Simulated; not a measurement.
# CaHf: one candidate of a structure search

Aim: relax a trial structure of CaHf and see where it ends.

Program: an electronic-structure code. Level of theory: DFT PBE, scalar-relativistic, plane waves, PAW. These are calculated values, not measurements.

## (1) The structure to begin with

The structure is hexagonal, space group P-6m2 (No. 187). Conventional cell: a = 2.984 Å, b = 2.984 Å, c = 5.856 Å, α = 90.00°, β = 90.00°, γ = 120.00°. Ca (site symmetry -6m2) is surrounded by 6 Ca at 2.98 Å and 6 Hf at 3.40 Å. Around Hf (site symmetry -6m2) lie 6 Hf at 2.98 Å and 6 Ca at 3.40 Å.

Coordinates:

```
CELL_PARAMETERS angstrom
2.98445 0.00000 0.00000
-1.49222 2.58461 0.00000
0.00000 0.00000 5.85649
ATOMIC_POSITIONS crystal
Ca 0.00000 0.00000 0.50000
Hf 0.66667 0.33333 0.00000
```

The cell is invented: species swapped into a database cell of CeMg (P-6m2, No. 187), with Ca on the Ce sites and Hf on the Mg sites. The dimensions are guesses.

## (2) A first look at the guess

Input file input.yaml:

```yaml
crystal:
  lattice:
    - [2.9844475, 0.0, 0.0]
    - [-1.49222375, 2.58460735, 0.0]
    - [0.0, 0.0, 5.85648805]
  atoms:
    - { symbol: Ca, position: [0.0, 0.0, 0.5] }
    - { symbol: Hf, position: [0.66666667, 0.33333333, 0.0] }
basis:
  ecutwfc: 420
kpoints:
  mp_grid: { grid: [6, 6, 4] }
hamiltonian:
  xc: pbe
scf:
  occupations: { method: gaussian, width: 0.1 }
  lower_state_search: "off"
output:
  forces: true
  stress: true
  eigenvalues: true
```

The run is started by

```
> dft run input.yaml --threads 1 --pin off --max-ram 2560MiB --backend cpu --events-out ev --progress --plain --runs-dir out
```

Log (excerpt; [...] marks lines left out):

```text
[...]
SCF converged after 8 iterations
Free energy (F): -17536.767920 eV
[...]
E sigma→0 (E₀):  -17536.761554 eV
Entropy (-TS):   -0.012732 eV (-6.366 meV/atom)
Fermi energy:    14.834968 eV
[...]
--- Forces (eV/Å), atoms counted from 1 ---
  atom   1  Ca     0.00000000    -0.00000000     0.00000000
  atom   2  Hf    -0.00000000     0.00000000     0.00000000
[...]
--- Stress (GPa, compression-positive) ---
       19.191290       0.000000      -0.000000
        0.000000      19.191290      -0.000000
       -0.000000      -0.000000       3.538713
  P = ⅓ Tr σ = 13.9738 GPa (139.738 kbar)
--- Band table (eV; the first three rows and the last of 21) ---
  k-point 0: bands = ["-46.6031", "-25.9216", "-15.3514", "-14.7668", "-14.7668", "-6.7977", "-6.4003", "-6.4003", "3.3933", "3.4534", "3.4608", "3.4608", "3.5036", "3.5036", "3.5366", "8.8054", "12.3474", "14.8003", "15.9496", "16.9123", "16.9123", "18.3769"]
[...]
```

It took 2.4 s on 1 thread of Arm Neoverse V1, shared host; peak memory 0.3 GiB.

Read-out: pressure 14.0 GPa, largest force 0.00 eV/Å, gap on this mesh none (metal). A cheap, loose relaxation comes first.

## (3) Coarse relaxation

input.yaml: that of step 2 with these lines changed.

```diff
@@ -21 +21,6 @@
   eigenvalues: true
+relax:
+  adjacent_minimum: "off"
+  f_tol: 0.04
+  max_steps: 70
+  cell: { stress_tol: 0.4 }
```

The run is started by

```
> dft run input.yaml --threads 1 --pin off --max-ram 2560MiB --backend cpu --events-out ev --progress --plain --runs-dir out
```

Log:

```text
Warning: RAYON_NUM_THREADS=1 ignored (pool sized by the plan → 1); use --threads N
Engine: dft, aarch64-unknown-linux-gnu
Pseudopotentials: kind: paw
Pseudopotential: Ca, paw, valence charge 10, recommended cutoff 420 eV (normal), Ca.paw
Pseudopotential: Hf, paw, valence charge 26, recommended cutoff 420 eV (normal), Hf.paw
Functional definition: PBE
  parameter kappa = 0.804
  parameter beta = 0.06672455060314922
  exchange = pbe_x(kappa = kappa, mu = beta*pi^2/3)
  correlation = pbe_c(beta = beta)
Crystal: 2 atoms, lattice volume = 45.175 Å³
Basis set: ecut = 420 eV, 847 PW (Γ), exchange–correlation on 40×40×80 points (8 copies of the dense FFT grid, shifted against one another)
Bands: 22, of which v1, the nominal top of the filled ones, is band 18 counted from 1 (17 counted from 0)
Symmetry: 12 space group operations
Space group: P-6m2 (ITA 187), of the structure as read, at distance tolerance 3.6e-5 Å
k-points: 21 of 144 (time reversal used)
Non-local potential: Ca, projectors of the file, l = 0: 3, l = 1: 2, l = 2: 2
Non-local potential: Hf, projectors of the file, l = 0: 3, l = 1: 2, l = 2: 2, l = 3: 3
PAW form: soft (Blöchl's): semilocal exchange-correlation on the pseudo side does not see the compensation charge
PAW one-centre angular grid: Ca, 110 points (default); XC on 64 Gauss nodes
PAW one-centre angular grid: Hf, 590 points (default); XC on 64 Gauss nodes
Initial density: superposition of atomic densities (neutral atoms: chi_scale 0, normalization atom), corrected by the library's trained network
Initial wavefunctions: pseudopotential atomic-orbital guess
Functional: x = pbe(κ = 0.804, μ = 0.2195149727645171), c = pbe(β = 0.06672455060314922)
SCF iter   1: F=—  HF=-17536.768536 eV  |F-HF|=—  |Δ(HF+E_count)|=         —  Δρ=4.26e-3  dr2=1.02e-2  ethr=1.77e-3  ⟨swp⟩=6.7  Hψ=2180  notcnv=0
preconditioner: auto → Kerker (q_TF=auto, 2.627 Å⁻¹)  [metal: Δε(μ)=0.010 eV  Ē_g=16.785 eV  σ=0.100 eV  W_gap=0.06  n_scr=10 (ndim 8)  ℏωp=31.3 eV  f_vac=0.000  D(μ)=2.46/eV (n_scr^D=22)]
SCF iter   2: F=—  HF=-17536.768543 eV  |F-HF|=—  |Δ(HF+E_count)|=   7.54e-6  Δρ=2.81e-3  dr2=4.87e-3  ethr=2.83e-5  ⟨swp⟩=1.1  Hψ=632  notcnv=0
SCF iter   3: F=—  HF=-17536.768048 eV  |F-HF|=—  |Δ(HF+E_count)|=   4.95e-4  Δρ=1.36e-3  dr2=9.85e-4  ethr=1.35e-5  ⟨swp⟩=1.1  Hψ=468  notcnv=0
SCF iter   4: F=—  HF=-17536.768029 eV  |F-HF|=—  |Δ(HF+E_count)|=   1.96e-5  Δρ=3.54e-4  dr2=1.11e-4  ethr=2.73e-6  ⟨swp⟩=2.0  Hψ=647  notcnv=0
SCF iter   5: F=—  HF=-17536.767940 eV  |F-HF|=—  |Δ(HF+E_count)|=   8.89e-5  Δρ=3.20e-4  dr2=1.51e-4  ethr=3.08e-7  ⟨swp⟩=2.6  Hψ=858  notcnv=0
SCF iter   6: F=—  HF=-17536.767921 eV  |F-HF|=—  |Δ(HF+E_count)|=   1.85e-5  Δρ=7.07e-5  dr2=5.34e-6  ethr=3.08e-7  ⟨swp⟩=2.7  Hψ=678  notcnv=0
SCF iter   7: F=—  HF=-17536.767920 eV  |F-HF|=—  |Δ(HF+E_count)|=   1.08e-6  Δρ=2.22e-5  dr2=2.58e-7  ethr=1.48e-8  ⟨swp⟩=2.0  Hψ=837  notcnv=0
SCF iter   8: F=-17536.767920 eV  HF=-17536.767920 eV  |F-HF|=6.93e-8  |Δ(HF+E_count)|=   3.39e-8  Δρ=7.61e-6  dr2=7.88e-8  ethr=2.78e-10  ⟨swp⟩=4.4  Hψ=1732  notcnv=0
SCF 1 converged in 8 iterations: F = -17536.767920 eV  dr2 = 7.88e-8
relax step   1: F+E_penalty+E_count = -17536.76792012 eV  Δ(F+E_penalty+E_count) = +0.000e0 eV  max|allowed force component| = 5.551e-17 eV/Å  Δτ_max = 0.0000 Å  P = +13.974 GPa  Ω = 45.175 Å³  (8 SCF iters, dr2 threshold 1.00e-7 eV, accepted)
Crystal: 2 atoms, lattice volume = 50.115 Å³
Basis set: ecut = 420 eV, 967 PW (Γ), exchange–correlation on 40×40×80 points (8 copies of the dense FFT grid, shifted against one another)
Initial density: handed on by an earlier stage of this run
Initial wavefunctions: those handed on with the density
iter 1 solved again at ethr=3.26e-5 eV; its pass at ethr=3.10e-3 eV (dr2=1.17e-2 eV) is discarded
SCF iter   1: F=—  HF=-17537.154233 eV  |F-HF|=—  |Δ(HF+E_count)|=         —  Δρ=3.83e-3  dr2=1.26e-2  ethr=3.26e-5  ⟨swp⟩=2.0  Hψ=3112  notcnv=0
preconditioner: auto → Kerker (q_TF=auto, 2.582 Å⁻¹)  [metal: Δε(μ)=0.037 eV  Ē_g=13.456 eV  σ=0.100 eV  W_gap=0.21  n_scr=22 (ndim 8)  ℏωp=26.7 eV  f_vac=0.000  D(μ)=2.84/eV (n_scr^D=36)]
SCF iter   2: F=—  HF=-17537.152718 eV  |F-HF|=—  |Δ(HF+E_count)|=   1.51e-3  Δρ=2.11e-3  dr2=2.14e-3  ethr=3.26e-5  ⟨swp⟩=2.7  Hψ=810  notcnv=0
SCF iter   3: F=—  HF=-17537.152587 eV  |F-HF|=—  |Δ(HF+E_count)|=   1.31e-4  Δρ=1.00e-3  dr2=5.33e-4  ethr=5.96e-6  ⟨swp⟩=2.0  Hψ=632  notcnv=0
SCF iter   4: F=—  HF=-17537.152543 eV  |F-HF|=—  |Δ(HF+E_count)|=   4.45e-5  Δρ=4.22e-4  dr2=9.29e-5  ethr=1.48e-6  ⟨swp⟩=2.0  Hψ=844  notcnv=0
SCF iter   5: F=—  HF=-17537.152533 eV  |F-HF|=—  |Δ(HF+E_count)|=   9.57e-6  Δρ=1.19e-4  dr2=7.26e-6  ethr=2.58e-7  ⟨swp⟩=2.0  Hψ=674  notcnv=0
SCF iter   6: F=—  HF=-17537.152533 eV  |F-HF|=—  |Δ(HF+E_count)|=   1.27e-7  Δρ=3.44e-5  dr2=5.15e-7  ethr=2.02e-8  ⟨swp⟩=2.0  Hψ=845  notcnv=0
SCF iter   7: F=-17537.152533 eV  HF=-17537.152533 eV  |F-HF|=1.98e-8  |Δ(HF+E_count)|=   1.31e-7  Δρ=1.21e-5  dr2=7.34e-8  ethr=5.56e-10  ⟨swp⟩=5.8  Hψ=2112  notcnv=0
SCF 2 converged in 7 iterations: F = -17537.152533 eV  dr2 = 7.34e-8
relax step   2: F+E_penalty+E_count = -17537.15253337 eV  Δ(F+E_penalty+E_count) = -3.846e-1 eV  max|allowed force component| = 2.776e-17 eV/Å  Δτ_max = 0.0000 Å  P = +5.735 GPa  Ω = 50.115 Å³  energy of the carried Pulay correction = -6.279e-4 eV  (7 SCF iters, dr2 threshold 2.00e-7 eV, accepted)
Crystal: 2 atoms, lattice volume = 53.885 Å³
Basis set: ecut = 420 eV, 1087 PW (Γ), exchange–correlation on 40×40×80 points (8 copies of the dense FFT grid, shifted against one another)
iter 1 solved again at ethr=1.53e-5 eV; its pass at ethr=3.10e-3 eV (dr2=5.51e-3 eV) is discarded
SCF iter   1: F=—  HF=-17537.283296 eV  |F-HF|=—  |Δ(HF+E_count)|=         —  Δρ=2.80e-3  dr2=6.04e-3  ethr=1.53e-5  ⟨swp⟩=2.0  Hψ=3146  notcnv=0
preconditioner: auto → Kerker (q_TF=auto, 2.551 Å⁻¹)  [metal: Δε(μ)=0.031 eV  Ē_g=13.481 eV  σ=0.100 eV  W_gap=0.17  n_scr=22 (ndim 8)  ℏωp=25.8 eV  f_vac=0.000  D(μ)=2.42/eV (n_scr^D=22)]
SCF iter   2: F=—  HF=-17537.282643 eV  |F-HF|=—  |Δ(HF+E_count)|=   6.54e-4  Δρ=1.65e-3  dr2=1.58e-3  ethr=1.53e-5  ⟨swp⟩=1.7  Hψ=500  notcnv=0
SCF iter   3: F=—  HF=-17537.282582 eV  |F-HF|=—  |Δ(HF+E_count)|=   6.11e-5  Δρ=4.44e-4  dr2=1.24e-4  ethr=4.40e-6  ⟨swp⟩=2.0  Hψ=670  notcnv=0
SCF iter   4: F=—  HF=-17537.282545 eV  |F-HF|=—  |Δ(HF+E_count)|=   3.72e-5  Δρ=3.39e-4  dr2=6.17e-5  ethr=3.46e-7  ⟨swp⟩=2.0  Hψ=848  notcnv=0
SCF iter   5: F=—  HF=-17537.282509 eV  |F-HF|=—  |Δ(HF+E_count)|=   3.53e-5  Δρ=6.77e-5  dr2=3.07e-6  ethr=1.71e-7  ⟨swp⟩=2.0  Hψ=799  notcnv=0
SCF iter   6: F=—  HF=-17537.282508 eV  |F-HF|=—  |Δ(HF+E_count)|=   8.93e-7  Δρ=3.28e-5  dr2=6.42e-7  ethr=8.54e-9  ⟨swp⟩=2.2  Hψ=831  notcnv=0
SCF iter   7: F=-17537.282509 eV  HF=-17537.282509 eV  |F-HF|=5.13e-10  |Δ(HF+E_count)|=   2.37e-7  Δρ=9.98e-6  dr2=4.87e-8  ethr=5.56e-10  ⟨swp⟩=5.6  Hψ=2085  notcnv=0
SCF 3 converged in 7 iterations: F = -17537.282509 eV  dr2 = 4.87e-8
relax step   3: F+E_penalty+E_count = -17537.28250857 eV  Δ(F+E_penalty+E_count) = -1.300e-1 eV  max|allowed force component| = 2.776e-17 eV/Å  Δτ_max = 0.0000 Å  P = +1.002 GPa  Ω = 53.885 Å³  energy of the carried Pulay correction = -1.071e-3 eV  (7 SCF iters, dr2 threshold 2.00e-7 eV, accepted)
Crystal: 2 atoms, lattice volume = 54.728 Å³
iter 1 solved again at ethr=1.59e-6 eV; its pass at ethr=3.10e-3 eV (dr2=5.72e-4 eV) is discarded
SCF iter   1: F=—  HF=-17537.287342 eV  |F-HF|=—  |Δ(HF+E_count)|=         —  Δρ=5.84e-4  dr2=5.24e-4  ethr=1.59e-6  ⟨swp⟩=3.0  Hψ=3032  notcnv=0
preconditioner: auto → Kerker (q_TF=auto, 2.544 Å⁻¹)  [metal: Δε(μ)=0.016 eV  Ē_g=13.460 eV  σ=0.100 eV  W_gap=0.09  n_scr=22 (ndim 8)  ℏωp=25.6 eV  f_vac=0.000  D(μ)=2.50/eV (n_scr^D=22)]
SCF iter   2: F=—  HF=-17537.287292 eV  |F-HF|=—  |Δ(HF+E_count)|=   5.04e-5  Δρ=3.03e-4  dr2=8.72e-5  ethr=1.45e-6  ⟨swp⟩=1.5  Hψ=478  notcnv=0
SCF iter   3: F=—  HF=-17537.287261 eV  |F-HF|=—  |Δ(HF+E_count)|=   3.10e-5  Δρ=1.04e-4  dr2=6.46e-6  ethr=2.42e-7  ⟨swp⟩=2.0  Hψ=716  notcnv=0
SCF iter   4: F=—  HF=-17537.287258 eV  |F-HF|=—  |Δ(HF+E_count)|=   2.55e-6  Δρ=6.71e-5  dr2=2.72e-6  ethr=1.80e-8  ⟨swp⟩=2.0  Hψ=846  notcnv=0
SCF iter   5: F=-17537.287258 eV  HF=-17537.287258 eV  |F-HF|=2.15e-9  |Δ(HF+E_count)|=   1.87e-7  Δρ=1.45e-5  dr2=1.33e-7  ethr=5.56e-10  ⟨swp⟩=4.5  Hψ=2197  notcnv=0
SCF 4 converged in 5 iterations: F = -17537.287258 eV  dr2 = 1.33e-7
relax step   4: F+E_penalty+E_count = -17537.28725826 eV  Δ(F+E_penalty+E_count) = -4.750e-3 eV  max|allowed force component| = 6.852e-17 eV/Å  Δτ_max = 0.0000 Å  P = +0.130 GPa  Ω = 54.728 Å³  energy of the carried Pulay correction = -1.166e-3 eV  (5 SCF iters, dr2 threshold 2.00e-7 eV, accepted)
Basis set: ecut = 420 eV, 1087 PW (Γ), exchange–correlation on 48×48×80 points (8 copies of the dense FFT grid, shifted against one another)
Initial wavefunctions: pseudopotential atomic-orbital guess (no wavefunctions were taken with the density)
iter 1 solved again at ethr=1.35e-5 eV; its pass at ethr=3.10e-3 eV (dr2=4.87e-3 eV) is discarded
SCF iter   1: F=—  HF=-17537.289665 eV  |F-HF|=—  |Δ(HF+E_count)|=         —  Δρ=2.49e-4  dr2=5.12e-6  ethr=1.35e-5  ⟨swp⟩=1.8  Hψ=2792  notcnv=0
eigensolver tolerance schedule: the retry pair's looser diagonalisation over-reported the residual by 949.93 of it (diagonalisation noise at an unbounded share of the residual, at the tolerance the schedule requests for it); recorded, not acted on — ethr = c·dr2/N_el stays at c = 1.0e-1
preconditioner: auto → Kerker (q_TF=auto, 2.544 Å⁻¹)  [metal: Δε(μ)=0.011 eV  Ē_g=13.460 eV  σ=0.100 eV  W_gap=0.06  n_scr=22 (ndim 8)  ℏωp=25.6 eV  f_vac=0.000  D(μ)=2.48/eV (n_scr^D=22)]
SCF iter   2: F=—  HF=-17537.289666 eV  |F-HF|=—  |Δ(HF+E_count)|=   6.19e-7  Δρ=1.68e-4  dr2=6.44e-6  ethr=1.42e-8  ⟨swp⟩=2.9  Hψ=979  notcnv=0
SCF iter   3: F=—  HF=-17537.289663 eV  |F-HF|=—  |Δ(HF+E_count)|=   3.47e-6  Δρ=7.91e-5  dr2=8.71e-7  ethr=1.42e-8  ⟨swp⟩=2.0  Hψ=838  notcnv=0
SCF iter   4: F=—  HF=-17537.289666 eV  |F-HF|=—  |Δ(HF+E_count)|=   3.72e-6  Δρ=8.55e-6  dr2=5.75e-8  ethr=2.42e-9  ⟨swp⟩=2.0  Hψ=805  notcnv=0
SCF iter   5: F=—  HF=-17537.289666 eV  |F-HF|=—  |Δ(HF+E_count)|=   1.75e-8  Δρ=3.17e-6  dr2=6.21e-9  ethr=1.60e-10  ⟨swp⟩=2.0  Hψ=845  notcnv=0
SCF iter   6: F=-17537.289666 eV  HF=-17537.289666 eV  |F-HF|=2.55e-11  |Δ(HF+E_count)|=  7.02e-10  Δρ=8.67e-7  dr2=2.70e-10  ethr=3.56e-12  ⟨swp⟩=4.1  Hψ=1690  notcnv=0
SCF 5 converged in 6 iterations: F = -17537.289666 eV  dr2 = 2.70e-10
relax step   5: F+E_penalty+E_count = -17537.28966635 eV  Δ(F+E_penalty+E_count) = -2.408e-3 eV  max|allowed force component| = 6.852e-17 eV/Å  Δτ_max = 0.0000 Å  P = +0.203 GPa  Ω = 54.728 Å³  stress off target by 2.92e-1 GPa  SCF on the basis re-selected at this cell (its energy is not comparable with the rows above)  (6 SCF iters)
basis re-selected at this cell: Δ(F+E_penalty+E_count) = -2.408e-3 eV, ΔP = +0.073 GPa vs the last step (what re-selecting the basis moved, of the pressure what is left beyond the Pulay correction that the steps carried, after the strain that the cell walked since its last selection, with what the two solves' SCF thresholds leave and, on support functions, any second-order correction that the steps lacked; it is no measure of the basis error at this ecutwfc). The dense FFT grid was sized anew with the basis: this SCF ran on 24×24×40 points, the steps before it on 20×20×40, so part of this shift can come from that change (see relax.cell in the input reference). This SCF's stress stands 2.92e-1 GPa from its target on what of the cell is left free (relax.cell.stress_tol is 4.00e-1 GPa) and its largest allowed force component is 6.85e-17 eV/Å (relax.f_tol is 4.00e-2 eV/Å): within both
SCF converged after 6 iterations
Free energy (F): -17537.289666 eV
Harris-Foulkes:  -17537.289666 eV  (|F-HF|=2.55e-11)
Internal energy: -17537.277274 eV  (E = F + TS)
E sigma→0 (E₀):  -17537.283470 eV
Entropy (-TS):   -0.012393 eV (-6.196 meV/atom)
Fermi energy:    11.961213 eV
--- Per-component energies (eV) ---
  E_band       = -268.142414
  E_kinetic    = 700.492193
  E_local      = -7471.468217  (includes V_loc(G=0)·N_el)
  E_nonlocal   = -1180.665938
  E_hartree    = 3379.786191
  E_xc         = -435.983596
  E_vxc        = -435.563283  (∫ρ·V_xc dr)
  E_paw        = -7785.200851  (= ΣΔE_a)
  E_vpaw       = 1359.490823  (= ΣTr[D̂ρ^β])
  E_aug_tail   = -0.000007  (compensation charges beyond the density's cutoff)
  E_ewald      = -4744.237048
  E_smearing   = -0.012393  (= −TS)
  E_closure    = 0.000000  (closes the sum)
  Σ components = -17537.289666   (vs F -17537.289666, Δ=0.00e0)
--- Forces (eV/Å), atoms counted from 1 ---
  atom   1  Ca     0.00000000    -0.00000000     0.00000000
  atom   2  Hf    -0.00000000     0.00000000    -0.00000000
  max |Σ_I F_I| component: 3.70e-17 eV/Å
--- Stress (GPa, compression-positive) ---
        0.292437       0.000000       0.000000
        0.000000       0.292437       0.000000
        0.000000       0.000000       0.022718
  P = ⅓ Tr σ = 0.2025 GPa (2.025 kbar)
--- Band table (eV; the first three rows and the last of 21) ---
  k-point 0: bands = ["-50.1607", "-28.8089", "-18.8477", "-18.5449", "-18.5449", "-9.7476", "-9.6290", "-9.6290", "-0.1494", "-0.1365", "-0.1332", "-0.1332", "-0.1263", "-0.1263", "-0.0782", "6.3047", "9.8063", "11.9983", "13.6330", "13.6330", "13.7410", "15.3997"]
  k-point 1: bands = ["-50.1607", "-28.8090", "-18.8463", "-18.5448", "-18.5448", "-9.7539", "-9.6291", "-9.6291", "-0.1495", "-0.1365", "-0.1331", "-0.1331", "-0.1263", "-0.1263", "-0.0782", "6.5820", "9.3620", "11.9537", "13.6066", "13.6066", "13.6639", "15.0772"]
  k-point 2: bands = ["-50.1607", "-28.8091", "-18.8450", "-18.5448", "-18.5448", "-9.7603", "-9.6291", "-9.6291", "-0.1496", "-0.1365", "-0.1331", "-0.1331", "-0.1263", "-0.1263", "-0.0782", "6.9752", "8.7937", "11.9768", "13.5442", "13.5836", "13.5836", "14.9189"]
  k-point 20: bands = ["-50.1344", "-28.7146", "-18.8294", "-18.8279", "-18.7822", "-10.0321", "-10.0288", "-9.6415", "-0.1422", "-0.1415", "-0.1316", "-0.1265", "-0.1264", "-0.1259", "-0.0935", "11.5858", "11.7224", "11.7610", "11.8083", "11.9646", "13.0821", "14.9667"]
--- Relaxed structure (4 steps of the walk, 4 accepted, 1 SCFs on fresh bases) ---
  F+E_penalty+E_count = -17537.28966635 eV   max|allowed force component| = 6.852e-17 eV/Å   (the final SCF, on the basis selected at the relaxed cell)
  cell:  # Å, volume = 54.7285 Å³
    - [3.2916145877076577, 3.4102397398835505e-17, -3.2008713068791166e-33]
    - [-1.6458072938538288, 2.8506218524222726, -1.0784225363943177e-33]
    - [-6.281184226862165e-33, -6.070051983942429e-33, 5.832635845954758]
  atoms:
    - { symbol: Ca, position: [-9.25185860747469e-18, -1.8503717008154228e-17, 0.49999999999999994] }
    - { symbol: Hf, position: [0.6666666666666667, 0.3333333333333334, 8.552847072295026e-50] }
```

It took 14 s on 1 thread of Arm Neoverse V1, shared host; peak memory 0.33 GiB.

Relaxation path:

| step | energy from step 1 (eV/cell) | largest force component (eV/Å) | pressure (GPa) | volume (Å³) |
| --- | --- | --- | --- | --- |
| 1 | 0.0000 | 0.0000 | 13.97 | 45.17 |
| 2 | -0.3846 | 0.0000 | 5.74 | 50.12 |
| 3 | -0.5146 | 0.0000 | 1.00 | 53.89 |
| 4 | -0.5193 | 0.0000 | 0.13 | 54.73 |
| 5 | -0.5217 | 0.0000 | 0.20 | 54.73 |

Step 1 is the start. Step 5 repeats the geometry before it on a plane-wave basis chosen anew for that cell, so its energy need not be comparable with the rows above.

|  | before | after | change |
| --- | --- | --- | --- |
| a (Å) | 2.984 | 3.292 | +10.3 % |
| b (Å) | 2.984 | 3.292 | +10.3 % |
| c (Å) | 5.856 | 5.833 | -0.4 % |
| volume (Å³/atom) | 22.59 | 27.36 | +21.1 % |
| shortest distance (Å) | 2.984 | 3.292 | +10.3 % |
| space group (0.01 Å) | P-6m2 | P-6m2 | same |

Forces and stress were held to the start's 12 operations: a distortion of lower symmetry was not tested.

[end of part 1 of 2]
